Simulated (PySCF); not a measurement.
# C6H15Ga: a look at the electrons, part 3 of 3

For C6H15Ga, the scripts below analyse its density (charges, bond critical points, surface potential), localise its valence orbitals and measure its response to a uniform field.

PySCF 2.14.0; Gaussian basis, gas phase.

## 6. Response to an electric field (BP86/def2-svp)

The input, input.py:

```python
import numpy as np
from pyscf import gto, scf, dft
from pyscf.scf import atom_ks, atom_hf
from scipy.linalg import block_diag

def solve(mol, dm0=None, hcore=None):
    mf = (dft.UKS if mol.spin else dft.RKS)(mol, xc='bp86')
    mf.grids.level = 3
    mf = mf.density_fit(auxbasis='def2-universal-jkfit')
    mf.conv_tol, mf.max_cycle = 1e-8, 80
    if hcore is not None:
        mf.get_hcore = lambda *args: hcore
    mf.kernel(dm0)
    if not mf.converged:
        mf = mf.newton().run(mf.mo_coeff, mf.mo_occ, max_cycle=30)
    assert mf.converged, 'SCF not converged'
    return mf

mol = gto.M(atom='''
C     -1.51074     2.58814     0.02491
C     -1.77510     1.08020    -0.01374
Ga     0.00040     0.00000    -0.01071
C     -0.04830    -2.07717    -0.01373
C     -1.48639    -2.60220     0.02491
C      1.82267     0.99697    -0.01373
C      2.99640     0.01406     0.02492
H     -2.44228     3.15665     0.01476
H     -0.91566     2.89632    -0.83654
H     -0.95806     2.85833     0.92630
H     -2.39339     0.79165     0.84569
H     -2.36299     0.83219    -0.90662
H      0.46044    -2.46230    -0.90662
H      0.51074    -2.46835     0.84569
H     -1.51296    -3.69319     0.01476
H     -1.99672    -2.25866     0.92630
H     -2.05081    -2.24094    -0.83654
H      1.88192     1.67670     0.84569
H      1.90184     1.63011    -0.90662
H      2.95405    -0.59967     0.92630
H      3.95452     0.53654     0.01477
H      2.96576    -0.65538    -0.83653
''', basis='def2-svp', charge=0, spin=0, verbose=4)
field = np.array([-0.01, -0.0, -0.0])  # atomic units
mol.set_common_orig(mol.atom_charges() @ mol.atom_coords() / mol.atom_charges().sum())
mf = solve(mol)
out = dict(dm0=mf.make_rdm1(), d0=mf.dip_moment(unit='AU'), e0=mf.e_tot)
for name, sign in (('p', 1), ('m', -1)):
    h = mf.get_hcore() + sign * np.einsum('x,xij->ij', field, mol.intor('int1e_r'))
    mi = solve(mol, mf.make_rdm1(), h)
    out.update({'dm' + name: mi.make_rdm1(), 'd' + name: mi.dip_moment(unit='AU'), 'e' + name: mi.e_tot})
# spherically averaged free atoms, for the promolecule
atm = atom_ks.get_atm_nrks(mol, xc='bp86')
pro = block_diag(*[(atm[a[0]][2] * atm[a[0]][3]) @ atm[a[0]][2].T for a in mol._atom])
np.savez('result.npz', pro=pro, **out)
```

Started as:

```console
$ OMP_NUM_THREADS=1 python input.py
```

The log of the run:

```text
[ENV] PYSCF_TMPDIR <dir>
[ENV] PYSCF_MAX_MEMORY 1650
[INPUT] verbose = 4
[INPUT] num. atoms = 22
[INPUT] num. electrons = 82
[INPUT] charge = 0
[INPUT] spin (= nelec alpha-beta = 2S) = 0
[INPUT] symmetry False subgroup None
[INPUT] Mole.unit = angstrom
[INPUT] Symbol           X                Y                Z      unit          X                Y                Z       unit  Magmom
[INPUT]  1 C     -1.510740000000   2.588140000000   0.024910000000 AA   -2.854884845425   4.890875772032   0.047073077763 Bohr   0.0
[INPUT]  2 C     -1.775100000000   1.080200000000  -0.013740000000 AA   -3.354452843715   2.041282159755  -0.025964836952 Bohr   0.0
[INPUT]  3 Ga     0.000400000000   0.000000000000  -0.010710000000 AA    0.000755890450   0.000000000000  -0.020238966794 Bohr   0.0
[INPUT]  4 C     -0.048300000000  -2.077170000000  -0.013730000000 AA   -0.091273771816  -3.925282414163  -0.025945939690 Bohr   0.0
[INPUT]  5 C     -1.486390000000  -2.602200000000   0.024910000000 AA   -2.808870014292  -4.917445321343   0.047073077763 Bohr   0.0
[INPUT]  6 C      1.822670000000   0.996970000000  -0.013730000000 AA    3.444347115461   1.884000254408  -0.025945939690 Bohr   0.0
[INPUT]  7 C      2.996400000000   0.014060000000   0.024920000000 AA    5.662375359647   0.026569549311   0.047091975024 Bohr   0.0
[INPUT]  8 H     -2.442280000000   3.156650000000   0.014760000000 AA   -4.615240319503   5.965203971108   0.027892357599 Bohr   0.0
[INPUT]  9 H     -0.915660000000   2.896320000000  -0.836540000000 AA   -1.730346623219   5.473251569100  -1.580831492244 Bohr   0.0
[INPUT] 10 H     -0.958060000000   2.858330000000   0.926300000000 AA   -1.810471010901   5.401460873628   1.750453309185 Bohr   0.0
[INPUT] 11 H     -2.393390000000   0.791650000000   0.845690000000 AA   -4.522851609273   1.496001686512   1.598122486283 Bohr   0.0
[INPUT] 12 H     -2.362990000000   0.832190000000  -0.906620000000 AA   -4.465403935086   1.572611183602  -1.713263499053 Bohr   0.0
[INPUT] 13 H      0.460440000000  -2.462300000000  -0.906620000000 AA    0.870105496795  -4.653072636517  -1.713263499053 Bohr   0.0
[INPUT] 14 H      0.510740000000  -2.468350000000   0.845690000000 AA    0.965158720860  -4.664505479570   1.598122486283 Bohr   0.0
[INPUT] 15 H     -1.512960000000  -3.693190000000   0.014760000000 AA   -2.859080037422  -6.979117625982   0.027892357599 Bohr   0.0
[INPUT] 16 H     -1.996720000000  -2.258660000000   0.926300000000 AA   -3.773253947442  -4.268248808510   1.750453309185 Bohr   0.0
[INPUT] 17 H     -2.050810000000  -2.240940000000  -0.836540000000 AA   -3.875469233519  -4.234762861583  -1.580831492244 Bohr   0.0
[INPUT] 18 H      1.881920000000   1.676700000000   0.845690000000 AA    3.556313388341   3.168503793058   1.598122486283 Bohr   0.0
[INPUT] 19 H      1.901840000000   1.630110000000  -0.906620000000 AA    3.593956732743   3.080461452915  -1.713263499053 Bohr   0.0
[INPUT] 20 H      2.954050000000  -0.599670000000   0.926300000000 AA    5.582345458271  -1.133212065118   1.750453309185 Bohr   0.0
[INPUT] 21 H      3.954520000000   0.536540000000   0.014770000000 AA    7.472959754115   1.013913654874   0.027911254860 Bohr   0.0
[INPUT] 22 H      2.965760000000  -0.655380000000  -0.836530000000 AA    5.604474151190  -1.238488707517  -1.580812594982 Bohr   0.0

nuclear repulsion = 534.744315278841
number of shells = 93
number of NR pGTOs = 323
number of NR cGTOs = 191
basis = def2-svp
ecp = {}

******** <class 'pyscf.df.df_jk.DFRKS'> ********
method = DFRKS
initial guess = minao
damping factor = 0
level_shift factor = 0
DIIS = <class 'pyscf.scf.diis.CDIIS'>
diis_start_cycle = 1
diis_space = 8
diis_damp = 0
SCF conv_tol = 1e-08
SCF conv_tol_grad = None
SCF max_cycles = 80
direct_scf = False
XC library pyscf.dft.libxc version 7.0.0
    S. Lehtola, C. Steigemann, M. J.T. Oliveira, and M. A.L. Marques.,  SoftwareX 7, 1–5 (2018)
XC functionals = bp86
    A. D. Becke.,  Phys. Rev. A 38, 3098 (1988)
    J. P. Perdew.,  Phys. Rev. B 33, 8822 (1986)
radial grids:
    Treutler-Ahlrichs [JCP 102, 346 (1995); DOI:10.1063/1.469408] (M4) radial grids

becke partition: Becke, JCP 88, 2547 (1988); DOI:10.1063/1.454033
pruning grids: <function nwchem_prune at 0x77168ca5f600>
grids dens level: 3
symmetrized grids: False
atomic radii adjust function: <function treutler_atomic_radii_adjust at 0x77168ca5fba0>
small_rho_cutoff = 0
Set gradient conv threshold to 0.0001
Initial guess from minao.
tot grids = 252736
init E= -2161.62551503275
  HOMO = -0.301378147303117  LUMO = -0.0911636963898013  gap/eV = 5.72023
cycle= 1 E= -2162.11546166233  delta_E= -0.49  |g|= 1.02  |ddm|= 4.58
  HOMO = -0.137113371228222  LUMO = -0.0605549818063169  gap/eV = 2.08326
cycle= 2 E= -2161.7386223157  delta_E= 0.377  |g|= 1.65  |ddm|= 2.59
  HOMO = -0.203634012578041  LUMO = -0.0528005382019656  gap/eV = 4.10439
cycle= 3 E= -2162.33951422047  delta_E= -0.601  |g|= 0.0606  |ddm|= 1.72
  HOMO = -0.208782310467755  LUMO = -0.0603570954332926  gap/eV = 4.03886
cycle= 4 E= -2162.34020770092  delta_E= -0.000693  |g|= 0.0328  |ddm|= 0.115
  HOMO = -0.207354535671589  LUMO = -0.0583699796512045  gap/eV = 4.05408
cycle= 5 E= -2162.34046147466  delta_E= -0.000254  |g|= 0.0115  |ddm|= 0.0441
  HOMO = -0.207429769521772  LUMO = -0.0584302046380967  gap/eV = 4.05448
cycle= 6 E= -2162.34048860931  delta_E= -2.71e-05  |g|= 0.0014  |ddm|= 0.00892
  HOMO = -0.207535169029805  LUMO = -0.0586250244289026  gap/eV = 4.05205
cycle= 7 E= -2162.34048925638  delta_E= -6.47e-07  |g|= 0.000234  |ddm|= 0.00249
  HOMO = -0.207520337164681  LUMO = -0.0586096701541128  gap/eV = 4.05207
cycle= 8 E= -2162.34048927144  delta_E= -1.51e-08  |g|= 0.000144  |ddm|= 0.000447
  HOMO = -0.207530619851296  LUMO = -0.0586117595405122  gap/eV = 4.05229
cycle= 9 E= -2162.34048927726  delta_E= -5.82e-09  |g|= 1.22e-05  |ddm|= 0.00017
  HOMO = -0.207532067730067  LUMO = -0.058614744614327  gap/eV = 4.05225
Extra cycle  E= -2162.34048927718  delta_E= 8e-11  |g|= 2.19e-05  |ddm|= 4.32e-05
converged SCF energy = -2162.34048927718
Dipole moment(X, Y, Z, A.U.):  0.00160, -0.00003, -0.00149

******** <class 'pyscf.df.df_jk.DFRKS'> ********
method = DFRKS
initial guess = minao
damping factor = 0
level_shift factor = 0
DIIS = <class 'pyscf.scf.diis.CDIIS'>
diis_start_cycle = 1
diis_space = 8
diis_damp = 0
SCF conv_tol = 1e-08
SCF conv_tol_grad = None
SCF max_cycles = 80
direct_scf = False
XC library pyscf.dft.libxc version 7.0.0
    S. Lehtola, C. Steigemann, M. J.T. Oliveira, and M. A.L. Marques.,  SoftwareX 7, 1–5 (2018)
XC functionals = bp86
    A. D. Becke.,  Phys. Rev. A 38, 3098 (1988)
    J. P. Perdew.,  Phys. Rev. B 33, 8822 (1986)
radial grids:
    Treutler-Ahlrichs [JCP 102, 346 (1995); DOI:10.1063/1.469408] (M4) radial grids

becke partition: Becke, JCP 88, 2547 (1988); DOI:10.1063/1.454033
pruning grids: <function nwchem_prune at 0x77168ca5f600>
grids dens level: 3
symmetrized grids: False
atomic radii adjust function: <function treutler_atomic_radii_adjust at 0x77168ca5fba0>
small_rho_cutoff = 0
Overwritten attributes  get_hcore  of <class 'pyscf.df.df_jk.DFRKS'>
Set gradient conv threshold to 0.0001
tot grids = 252736
init E= -2162.34047324564
  HOMO = -0.191116342978108  LUMO = -0.0593420151532285  gap/eV = 3.58576
cycle= 1 E= -2162.34335102652  delta_E= -0.00288  |g|= 0.0789  |ddm|= 0.538
  HOMO = -0.204719857261787  LUMO = -0.058486044418387  gap/eV = 3.97922
cycle= 2 E= -2162.33957593345  delta_E= 0.00378  |g|= 0.141  |ddm|= 0.36
  HOMO = -0.19790156460584  LUMO = -0.0591194152826287  gap/eV = 3.77645
cycle= 3 E= -2162.34586361972  delta_E= -0.00629  |g|= 0.022  |ddm|= 0.195
  HOMO = -0.197910030769567  LUMO = -0.0591158688632589  gap/eV = 3.77678
cycle= 4 E= -2162.34600618418  delta_E= -0.000143  |g|= 0.00318  |ddm|= 0.0314
  HOMO = -0.197800579357363  LUMO = -0.0591185065183373  gap/eV = 3.77373
cycle= 5 E= -2162.34600894721  delta_E= -2.76e-06  |g|= 0.00105  |ddm|= 0.00478
  HOMO = -0.19775439287863  LUMO = -0.0591091033863544  gap/eV = 3.77273
cycle= 6 E= -2162.3460092308  delta_E= -2.84e-07  |g|= 0.000291  |ddm|= 0.00135
  HOMO = -0.197760799799251  LUMO = -0.0591096548814698  gap/eV = 3.77289
cycle= 7 E= -2162.34600930208  delta_E= -7.13e-08  |g|= 0.000129  |ddm|= 0.000446
  HOMO = -0.197761125020222  LUMO = -0.0591103938622966  gap/eV = 3.77288
cycle= 8 E= -2162.34600925527  delta_E= 4.68e-08  |g|= 2.44e-05  |ddm|= 0.000164
  HOMO = -0.197762045225348  LUMO = -0.0591101855789078  gap/eV = 3.77291
cycle= 9 E= -2162.34600925546  delta_E= -1.91e-10  |g|= 6.11e-06  |ddm|= 3.77e-05
  HOMO = -0.197762148375758  LUMO = -0.0591101198072965  gap/eV = 3.77291
Extra cycle  E= -2162.34600925544  delta_E= 1.82e-11  |g|= 1.02e-05  |ddm|= 1.25e-05
converged SCF energy = -2162.34600925544
Dipole moment(X, Y, Z, A.U.): -1.10722, -0.00027, -0.00145

******** <class 'pyscf.df.df_jk.DFRKS'> ********
method = DFRKS
initial guess = minao
damping factor = 0
level_shift factor = 0
DIIS = <class 'pyscf.scf.diis.CDIIS'>
diis_start_cycle = 1
diis_space = 8
diis_damp = 0
SCF conv_tol = 1e-08
SCF conv_tol_grad = None
SCF max_cycles = 80
direct_scf = False
XC library pyscf.dft.libxc version 7.0.0
    S. Lehtola, C. Steigemann, M. J.T. Oliveira, and M. A.L. Marques.,  SoftwareX 7, 1–5 (2018)
XC functionals = bp86
    A. D. Becke.,  Phys. Rev. A 38, 3098 (1988)
    J. P. Perdew.,  Phys. Rev. B 33, 8822 (1986)
radial grids:
    Treutler-Ahlrichs [JCP 102, 346 (1995); DOI:10.1063/1.469408] (M4) radial grids

becke partition: Becke, JCP 88, 2547 (1988); DOI:10.1063/1.454033
pruning grids: <function nwchem_prune at 0x77168ca5f600>
grids dens level: 3
symmetrized grids: False
atomic radii adjust function: <function treutler_atomic_radii_adjust at 0x77168ca5fba0>
small_rho_cutoff = 0
Set gradient conv threshold to 0.0001
tot grids = 252736
init E= -2162.34050530874
  HOMO = -0.188759203994011  LUMO = -0.0592426782643738  gap/eV = 3.52432
cycle= 1 E= -2162.34336149671  delta_E= -0.00286  |g|= 0.0792  |ddm|= 0.541
  HOMO = -0.204844362191016  LUMO = -0.058404259491565  gap/eV = 3.98484
cycle= 2 E= -2162.33939695595  delta_E= 0.00396  |g|= 0.143  |ddm|= 0.369
  HOMO = -0.196932898637863  LUMO = -0.0590486188178954  gap/eV = 3.75202
cycle= 3 E= -2162.34590455378  delta_E= -0.00651  |g|= 0.022  |ddm|= 0.199
  HOMO = -0.196745274837203  LUMO = -0.0590585135216606  gap/eV = 3.74665
cycle= 4 E= -2162.34604850284  delta_E= -0.000144  |g|= 0.00342  |ddm|= 0.0326
  HOMO = -0.196608203435874  LUMO = -0.0590529990523252  gap/eV = 3.74307
cycle= 5 E= -2162.34605170386  delta_E= -3.2e-06  |g|= 0.00111  |ddm|= 0.00499
  HOMO = -0.196567778173413  LUMO = -0.0590447884645129  gap/eV = 3.74219
cycle= 6 E= -2162.34605201849  delta_E= -3.15e-07  |g|= 0.000269  |ddm|= 0.0013
  HOMO = -0.196565221997949  LUMO = -0.0590452061952167  gap/eV = 3.74211
cycle= 7 E= -2162.34605203498  delta_E= -1.65e-08  |g|= 0.000123  |ddm|= 0.000435
  HOMO = -0.196569854244248  LUMO = -0.0590458580119679  gap/eV = 3.74222
cycle= 8 E= -2162.34605203924  delta_E= -4.26e-09  |g|= 2.06e-05  |ddm|= 0.000159
  HOMO = -0.196570737254132  LUMO = -0.0590454444463675  gap/eV = 3.74225
Extra cycle  E= -2162.34605203902  delta_E= 2.2e-10  |g|= 3.5e-05  |ddm|= 6.54e-05
converged SCF energy = -2162.34605203902
Dipole moment(X, Y, Z, A.U.):  1.11341, -0.00030, -0.00144
Spherically averaged atomic KS for {'C', 'Ga', 'H'}

******** <class 'pyscf.scf.atom_ks.AtomSphAverageRKS'> ********
method = AtomSphAverageRKS
initial guess = vsap
damping factor = 0
level_shift factor = 0
diis_start_cycle = 1
diis_space = 12
SCF conv_tol = 1e-09
SCF conv_tol_grad = None
SCF max_cycles = 50
direct_scf = True
direct_scf_tol = 1e-13
XC library pyscf.dft.libxc version 7.0.0
    S. Lehtola, C. Steigemann, M. J.T. Oliveira, and M. A.L. Marques.,  SoftwareX 7, 1–5 (2018)
XC functionals = bp86
    A. D. Becke.,  Phys. Rev. A 38, 3098 (1988)
    J. P. Perdew.,  Phys. Rev. B 33, 8822 (1986)
radial grids:
    Treutler-Ahlrichs [JCP 102, 346 (1995); DOI:10.1063/1.469408] (M4) radial grids

becke partition: Becke, JCP 88, 2547 (1988); DOI:10.1063/1.454033
pruning grids: <function nwchem_prune at 0x77168ca5f600>
grids dens level: 3
symmetrized grids: False
atomic radii adjust function: <function treutler_atomic_radii_adjust at 0x77168ca5fba0>
User specified grid scheme (100, 434)
small_rho_cutoff = 0
Set gradient conv threshold to 3.16228e-05
tot grids = 24752
init E= 497.019315472095
cycle= 1 E= 497.00399402913  delta_E= -0.0153  |g|=    0  |ddm|= 0.659
cycle= 2 E= 496.998035628845  delta_E= -0.00596  |g|=    0  |ddm|= 0.401
cycle= 3 E= 496.994034846705  delta_E= -0.004  |g|=    0  |ddm|= 0.198
cycle= 4 E= 496.993843555098  delta_E= -0.000191  |g|=    0  |ddm|= 0.0714
cycle= 5 E= 496.993714270173  delta_E= -0.000129  |g|=    0  |ddm|= 0.0357
cycle= 6 E= 496.993708344633  delta_E= -5.93e-06  |g|=    0  |ddm|= 0.0126
cycle= 7 E= 496.993704346973  delta_E= -4e-06  |g|=    0  |ddm|= 0.00627
cycle= 8 E= 496.993704164256  delta_E= -1.83e-07  |g|=    0  |ddm|= 0.0022
cycle= 9 E= 496.993704041035  delta_E= -1.23e-07  |g|=    0  |ddm|= 0.0011
cycle= 10 E= 496.993704035405  delta_E= -5.63e-09  |g|=    0  |ddm|= 0.000387
cycle= 11 E= 496.993704031609  delta_E= -3.8e-09  |g|=    0  |ddm|= 0.000193
cycle= 12 E= 496.993704031361  delta_E= -2.48e-10  |g|=    0  |ddm|= 2.4e-05
Extra cycle  E= 496.993704031331  delta_E= -3e-11  |g|=    0  |ddm|= 2.83e-05
Atomic HF for atom  C  converged. SCF energy = 496.993704031331

******** <class 'pyscf.scf.atom_ks.AtomSphAverageRKS'> ********
method = AtomSphAverageRKS
initial guess = vsap
damping factor = 0
level_shift factor = 0
diis_start_cycle = 1
diis_space = 12
SCF conv_tol = 1e-09
SCF conv_tol_grad = None
SCF max_cycles = 50
direct_scf = True
direct_scf_tol = 1e-13
XC library pyscf.dft.libxc version 7.0.0
    S. Lehtola, C. Steigemann, M. J.T. Oliveira, and M. A.L. Marques.,  SoftwareX 7, 1–5 (2018)
XC functionals = bp86
    A. D. Becke.,  Phys. Rev. A 38, 3098 (1988)
    J. P. Perdew.,  Phys. Rev. B 33, 8822 (1986)
radial grids:
    Treutler-Ahlrichs [JCP 102, 346 (1995); DOI:10.1063/1.469408] (M4) radial grids

becke partition: Becke, JCP 88, 2547 (1988); DOI:10.1063/1.454033
pruning grids: <function nwchem_prune at 0x77168ca5f600>
grids dens level: 3
symmetrized grids: False
atomic radii adjust function: <function treutler_atomic_radii_adjust at 0x77168ca5fba0>
User specified grid scheme (100, 434)
small_rho_cutoff = 0
Set gradient conv threshold to 3.16228e-05
tot grids = 23144
init E= -1390.03035415303
cycle= 1 E= -1389.99406075979  delta_E= 0.0363  |g|=    0  |ddm|= 0.582
cycle= 2 E= -1389.85284229157  delta_E= 0.141  |g|=    0  |ddm|= 1.05
cycle= 3 E= -1390.06118616307  delta_E= -0.208  |g|=    0  |ddm|= 0.53
cycle= 4 E= -1390.05953440848  delta_E= 0.00165  |g|=    0  |ddm|= 0.265
cycle= 5 E= -1390.06863840024  delta_E= -0.0091  |g|=    0  |ddm|= 0.142
cycle= 6 E= -1390.06860522882  delta_E= 3.32e-05  |g|=    0  |ddm|= 0.0179
cycle= 7 E= -1390.06866231073  delta_E= -5.71e-05  |g|=    0  |ddm|= 0.00969
cycle= 8 E= -1390.06866041676  delta_E= 1.89e-06  |g|=    0  |ddm|= 0.00465
cycle= 9 E= -1390.068663903  delta_E= -3.49e-06  |g|=    0  |ddm|= 0.00245
cycle= 10 E= -1390.06866378895  delta_E= 1.14e-07  |g|=    0  |ddm|= 0.00111
cycle= 11 E= -1390.06866398528  delta_E= -1.96e-07  |g|=    0  |ddm|= 0.000574
cycle= 12 E= -1390.06866397893  delta_E= 6.35e-09  |g|=    0  |ddm|= 0.000282
cycle= 13 E= -1390.06866399098  delta_E= -1.2e-08  |g|=    0  |ddm|= 0.000153
cycle= 14 E= -1390.06866399111  delta_E= -1.31e-10  |g|=    0  |ddm|= 1.92e-05
Extra cycle  E= -1390.0686639911  delta_E= 3.18e-12  |g|=    0  |ddm|= 5.67e-06
Atomic HF for atom  Ga  converged. SCF energy = -1390.0686639911

******** <class 'pyscf.scf.atom_ks.AtomSphAverageRKS'> ********
method = AtomSphAverageRKS
initial guess = vsap
damping factor = 0
level_shift factor = 0
diis_start_cycle = 1
diis_space = 12
SCF conv_tol = 1e-09
SCF conv_tol_grad = None
SCF max_cycles = 50
direct_scf = True
direct_scf_tol = 1e-13
XC library pyscf.dft.libxc version 7.0.0
    S. Lehtola, C. Steigemann, M. J.T. Oliveira, and M. A.L. Marques.,  SoftwareX 7, 1–5 (2018)
XC functionals = bp86
    A. D. Becke.,  Phys. Rev. A 38, 3098 (1988)
    J. P. Perdew.,  Phys. Rev. B 33, 8822 (1986)
radial grids:
    Treutler-Ahlrichs [JCP 102, 346 (1995); DOI:10.1063/1.469408] (M4) radial grids

becke partition: Becke, JCP 88, 2547 (1988); DOI:10.1063/1.454033
pruning grids: <function nwchem_prune at 0x77168ca5f600>
grids dens level: 3
symmetrized grids: False
atomic radii adjust function: <function treutler_atomic_radii_adjust at 0x77168ca5fba0>
User specified grid scheme (100, 434)
small_rho_cutoff = 0
Set gradient conv threshold to 3.16228e-05
tot grids = 26240
init E= 534.290791397766
cycle= 1 E= 534.280679864315  delta_E= -0.0101  |g|=    0  |ddm|= 0.26
cycle= 2 E= 534.280541350011  delta_E= -0.000139  |g|=    0  |ddm|= 0.0303
cycle= 3 E= 534.280539095562  delta_E= -2.25e-06  |g|=    0  |ddm|= 0.00387
cycle= 4 E= 534.280539059195  delta_E= -3.64e-08  |g|=    0  |ddm|= 0.000491
cycle= 5 E= 534.280539058607  delta_E= -5.87e-10  |g|=    0  |ddm|= 6.24e-05
Extra cycle  E= 534.280539058598  delta_E= -9.55e-12  |g|=    0  |ddm|= 7.93e-06
Atomic HF for atom  H  converged. SCF energy = 534.280539058598
```

Run time: 69 s. Hardware: 1 thread of AMD EPYC 9R45 (Zen 5), shared host; peak memory 0.73 GiB.

## 7. Post-processing

Change of the density in a field of 0.51 V/Å.

The induced dipole is 2.83 D (along the field); α along this axis, from the fields in both directions, is 111 bohr³ (16.5 Å³).

## 8. Summary of results

What follows sums up all 3 parts.

```
                                                 quantity            value
                             dipole moment (PBE/6-311g**)           0.01 D
                                HOMO, LUMO (PBE/6-311g**)  -5.62, -1.60 eV
localised occupied orbitals above −45 eV (B3LYP/def2-svp)               26
           polarisability along the field (BP86/def2-svp)      111.0 bohr³
```

At PBE/6-311g**: The highest Hirshfeld charge is on Ga3 (+0.44 e), the lowest on C2, C4 and C6 (−0.17 e). The geometry was not optimised at these levels.
